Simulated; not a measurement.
# CaIn: energy and stress against strain

The task, for CaIn: strain the cell along the Voigt pattern (1, 0, 0, 0, 0, 0).

Program: an electronic-structure code. Level of theory: DFT PBEsol, scalar-relativistic, plane waves, PAW. These are calculated values, not measurements.

1 further run of the same task is left out (set aside as unsound or not needed).

## Step 1: The starting structure

Symmetry: Pm-3m, No. 221, cubic system. Conventional cell: a = 3.843 Å, b = 3.843 Å, c = 3.843 Å, α = 90.00°, β = 90.00°, γ = 90.00°. Ca (site symmetry m-3m) has 8 In at 3.33 Å as nearest neighbours. Around In (site symmetry m-3m) lie 8 Ca at 3.33 Å.

Structure file:

```
CELL_PARAMETERS angstrom
3.84337 0.00000 0.00000
0.00000 3.84337 0.00000
0.00000 0.00000 3.84337
ATOMIC_POSITIONS crystal
Ca 0.00000 0.00000 0.00000
In 0.50000 0.50000 0.50000
```

It goes back to an entry of the Materials Project, which need not be the stable form.

No relaxation comes first: the listed cell is the starting point.

## Step 2: The reference cell

The reference gives a free energy of -7320.1591 eV, pressure -1.40 GPa, largest force 0.000 eV/Å and gap on the mesh none (metal). It was computed beforehand with the settings of the runs below.

## Step 3: Next: energy and stress against strain

The cell is strained by ε times the Voigt pattern (1, 0, 0, 0, 0, 0) (xx, yy, zz, yz, xz, xy; engineering shear), with fractional coordinates fixed (clamped ions). The stress on the pattern is the sum of the stress components weighted by it, tension positive.

## Step 4: ε = -0.0200

Contents of input.yaml:

```yaml
crystal:
  lattice:
    - [3.7664980136, 0.0, 0.0]
    - [0.0, 3.84336532, 0.0]
    - [0.0, 0.0, 3.84336532]
  atoms:
    - { symbol: Ca, position: [0.0, 0.0, 0.0] }
    - { symbol: In, position: [0.5, 0.5, 0.5] }
basis:
  ecutwfc: 420
kpoints:
  mp_grid: { grid: [12, 12, 12] }
hamiltonian:
  xc: pbesol
scf:
  occupations: { method: gaussian, width: 0.15 }
output:
  forces: true
  stress: true
  eigenvalues: true
```

The program printed, cut to the lines that bear on the results:

```text
Warning: RAYON_NUM_THREADS=1 ignored (pool sized by the plan → 1); use --threads N
[...]
Pseudopotentials: kind: paw
Pseudopotential: Ca, paw, valence charge 10, recommended cutoff 420 eV (normal), Ca.paw
Pseudopotential: In, paw, valence charge 13, recommended cutoff 420 eV (normal), In.paw
Functional definition: PBEsol
[...]
Crystal: 2 atoms, lattice volume = 55.637 Å³
Basis set: ecut = 420 eV, 1077 PW (Γ), exchange–correlation on 54×54×54 points (8 copies of the dense FFT grid, shifted against one another)
Bands: 16, of which v1, the nominal top of the filled ones, is band 12 counted from 1 (11 counted from 0)
Symmetry: 16 space group operations
Space group: P4/mmm (ITA 123), of the structure as read, at distance tolerance 3.8e-5 Å
k-points: 196 of 1728
[...]
SCF iter   1: F=—  HF=-7320.168061 eV  |F-HF|=—  |Δ(HF+E_count)|=         —  Δρ=3.59e-3  dr2=6.29e-3  ethr=1.77e-3  ⟨swp⟩=6.2  Hψ=18369  notcnv=0
[...]
SCF iter   6: F=-7320.165837 eV  HF=-7320.165838 eV  |F-HF|=2.74e-8  |Δ(HF+E_count)|=   2.15e-8  Δρ=8.16e-6  dr2=6.24e-8  ethr=4.35e-10  ⟨swp⟩=6.6  Hψ=15949  notcnv=0
[...]
SCF converged after 6 iterations
Free energy (F): -7320.165837 eV
[...]
E sigma→0 (E₀):  -7320.160246 eV
Entropy (-TS):   -0.011182 eV (-5.591 meV/atom)
Fermi energy:    8.672864 eV
[...]
--- Forces (eV/Å), atoms counted from 1 ---
  atom   1  Ca     0.00000000    -0.00000000     0.00000000
  atom   2  In     0.00000000     0.00000000     0.00000000
[...]
--- Stress (GPa, compression-positive) ---
       -0.473271      -0.000000      -0.000000
       -0.000000      -0.830618       0.000000
       -0.000000       0.000000      -0.830618
  P = ⅓ Tr σ = -0.7115 GPa (-7.115 kbar)
--- Band table (eV; the first three rows and the last of 196) ---
  k-point 0: bands = ["-32.3762", "-13.4462", "-13.4462", "-13.4395", "-5.6328", "-5.6232", "-5.5498", "-5.5445", "-5.5445", "1.1699", "9.8403", "9.8739", "11.5566", "11.5566", "11.9399", "12.8259"]
[...]
```

Wall time 6.9 s (1 thread of an x86-64 CPU, shared host); peak memory 0.46 GiB.

## Step 5: ε = 0.0150

Changes to input.yaml since step 4:

```diff
@@ -2,3 +2,3 @@
   lattice:
-    - [3.7664980136, 0.0, 0.0]
+    - [3.9010157998, 0.0, 0.0]
     - [0.0, 3.84336532, 0.0]
```

The program printed, cut to the lines that bear on the results:

```text
Warning: RAYON_NUM_THREADS=1 ignored (pool sized by the plan → 1); use --threads N
[...]
[... 4 set-up lines as earlier in the session ...]
[...]
Crystal: 2 atoms, lattice volume = 57.624 Å³
Basis set: ecut = 420 eV, 1141 PW (Γ), exchange–correlation on 54×54×54 points (8 copies of the dense FFT grid, shifted against one another)
Bands: 16, of which v1, the nominal top of the filled ones, is band 12 counted from 1 (11 counted from 0)
[... 1 set-up line as earlier in the session ...]
Space group: P4/mmm (ITA 123), of the structure as read, at distance tolerance 3.9e-5 Å
k-points: 196 of 1728
[...]
SCF iter   1: F=—  HF=-7320.152028 eV  |F-HF|=—  |Δ(HF+E_count)|=         —  Δρ=3.41e-3  dr2=5.94e-3  ethr=1.77e-3  ⟨swp⟩=6.2  Hψ=18321  notcnv=0
[...]
SCF iter   6: F=-7320.150060 eV  HF=-7320.150060 eV  |F-HF|=1.24e-8  |Δ(HF+E_count)|=   1.68e-8  Δρ=7.33e-6  dr2=4.21e-8  ethr=4.35e-10  ⟨swp⟩=6.2  Hψ=14359  notcnv=0
[...]
SCF converged after 6 iterations
Free energy (F): -7320.150060 eV
[...]
E sigma→0 (E₀):  -7320.144229 eV
Entropy (-TS):   -0.011662 eV (-5.831 meV/atom)
Fermi energy:    8.298708 eV
[...]
--- Forces (eV/Å), atoms counted from 1 ---
  atom   1  Ca    -0.00000000     0.00000000     0.00000000
  atom   2  In     0.00000000     0.00000000     0.00000000
[...]
--- Stress (GPa, compression-positive) ---
       -1.964249       0.000000       0.000000
        0.000000      -1.819117       0.000000
        0.000000       0.000000      -1.819117
  P = ⅓ Tr σ = -1.8675 GPa (-18.675 kbar)
--- Band table (eV; the first three rows and the last of 196) ---
  k-point 0: bands = ["-32.8550", "-13.9221", "-13.9179", "-13.9179", "-5.9955", "-5.9886", "-5.9218", "-5.9218", "-5.9191", "0.9209", "9.4727", "9.5014", "11.0175", "11.2879", "11.2879", "12.3717"]
[...]
```

Run time: 8.3 s. Hardware: 1 thread of an x86-64 CPU, shared host; peak memory 0.49 GiB.

## Step 6: At ε = -0.0100

Changes to input.yaml since step 5:

```diff
@@ -2,3 +2,3 @@
   lattice:
-    - [3.9010157998, 0.0, 0.0]
+    - [3.8049316668, 0.0, 0.0]
     - [0.0, 3.84336532, 0.0]
```

The program printed, cut to the lines that bear on the results:

```text
[...]
SCF converged after 6 iterations
Free energy (F): -7320.163270 eV
[...]
E sigma→0 (E₀):  -7320.157592 eV
Entropy (-TS):   -0.011356 eV (-5.678 meV/atom)
Fermi energy:    8.567109 eV
[...]
--- Forces (eV/Å), atoms counted from 1 ---
  atom   1  Ca     0.00000000     0.00000000     0.00000000
  atom   2  In     0.00000000     0.00000000     0.00000000
[...]
--- Stress (GPa, compression-positive) ---
       -0.967502       0.000000       0.000000
        0.000000      -1.119699       0.000000
        0.000000       0.000000      -1.119699
  P = ⅓ Tr σ = -1.0690 GPa (-10.690 kbar)
--- Band table (eV; the first three rows and the last of 196) ---
  k-point 0: bands = ["-32.5154", "-13.5834", "-13.5834", "-13.5802", "-5.7366", "-5.7319", "-5.6575", "-5.6551", "-5.6551", "1.0971", "9.7418", "9.7593", "11.4779", "11.4779", "11.6662", "12.7091"]
[...]
```

Wall time 7.5 s (1 thread of an x86-64 CPU, shared host); peak memory 0.49 GiB.

## Step 7: Point ε = 0.0050

Changes to input.yaml since step 6:

```diff
@@ -2,3 +2,3 @@
   lattice:
-    - [3.8049316668, 0.0, 0.0]
+    - [3.8625821466, 0.0, 0.0]
     - [0.0, 3.84336532, 0.0]
```

The program printed, cut to the lines that bear on the results:

```text
Warning: RAYON_NUM_THREADS=1 ignored (pool sized by the plan → 1); use --threads N
[...]
[... 4 set-up lines as earlier in the session ...]
[...]
Crystal: 2 atoms, lattice volume = 57.056 Å³
Basis set: ecut = 420 eV, 1141 PW (Γ), exchange–correlation on 54×54×54 points (8 copies of the dense FFT grid, shifted against one another)
Bands: 16, of which v1, the nominal top of the filled ones, is band 12 counted from 1 (11 counted from 0)
[... 2 set-up lines as earlier in the session ...]
k-points: 196 of 1728
[...]
SCF iter   1: F=—  HF=-7320.158452 eV  |F-HF|=—  |Δ(HF+E_count)|=         —  Δρ=3.44e-3  dr2=5.95e-3  ethr=1.77e-3  ⟨swp⟩=6.2  Hψ=18336  notcnv=0
[...]
SCF iter   6: F=-7320.156388 eV  HF=-7320.156388 eV  |F-HF|=1.28e-8  |Δ(HF+E_count)|=   1.22e-8  Δρ=7.33e-6  dr2=4.20e-8  ethr=4.35e-10  ⟨swp⟩=6.3  Hψ=14471  notcnv=0
[...]
SCF converged after 6 iterations
Free energy (F): -7320.156388 eV
[...]
E sigma→0 (E₀):  -7320.150565 eV
Entropy (-TS):   -0.011647 eV (-5.823 meV/atom)
Fermi energy:    8.406928 eV
[...]
--- Forces (eV/Å), atoms counted from 1 ---
  atom   1  Ca     0.00000000     0.00000000     0.00000000
  atom   2  In     0.00000000     0.00000000     0.00000000
[...]
--- Stress (GPa, compression-positive) ---
       -1.601834       0.000000       0.000000
        0.000000      -1.544887       0.000000
        0.000000       0.000000      -1.544887
  P = ⅓ Tr σ = -1.5639 GPa (-15.639 kbar)
--- Band table (eV; the first three rows and the last of 196) ---
  k-point 0: bands = ["-32.7205", "-13.7869", "-13.7855", "-13.7855", "-5.8914", "-5.8890", "-5.8168", "-5.8168", "-5.8158", "0.9904", "9.5874", "9.5966", "11.2711", "11.3628", "11.3628", "12.5189"]
[...]
```

Wall time 7.4 s (1 thread of an x86-64 CPU, shared host); peak memory 0.49 GiB.

## Step 8: The scan collected

All points in order; energies are free energies above the reference cell:

```
      ε  ΔE (meV/atom)  stress on the pattern (GPa)  pressure (GPa)
-0.0200           -3.4                         0.47            -0.7
-0.0100           -2.1                         0.97            -1.1
 0.0000            0.0                         1.40            -1.4
 0.0050            1.3                         1.60            -1.6
 0.0150            4.5                         1.96            -1.9
```

## Step 9: Outcome

| quantity | value |
| --- | --- |
| slope of the stress at ε = 0, from the points at -0.0100, 0 and 0.0050 | 41 GPa |

**Reading.** The slope of the stress at zero strain, 41 GPa, estimates C11 with clamped ions in this Cartesian frame; letting the atoms relax could not make it stiffer. The reference stands under -1.4 GPa, so this is no zero-stress constant. The energy drops below the reference, by 3.4 meV/atom at ε = -0.0200; the cell was taken as given and not relaxed at this level.
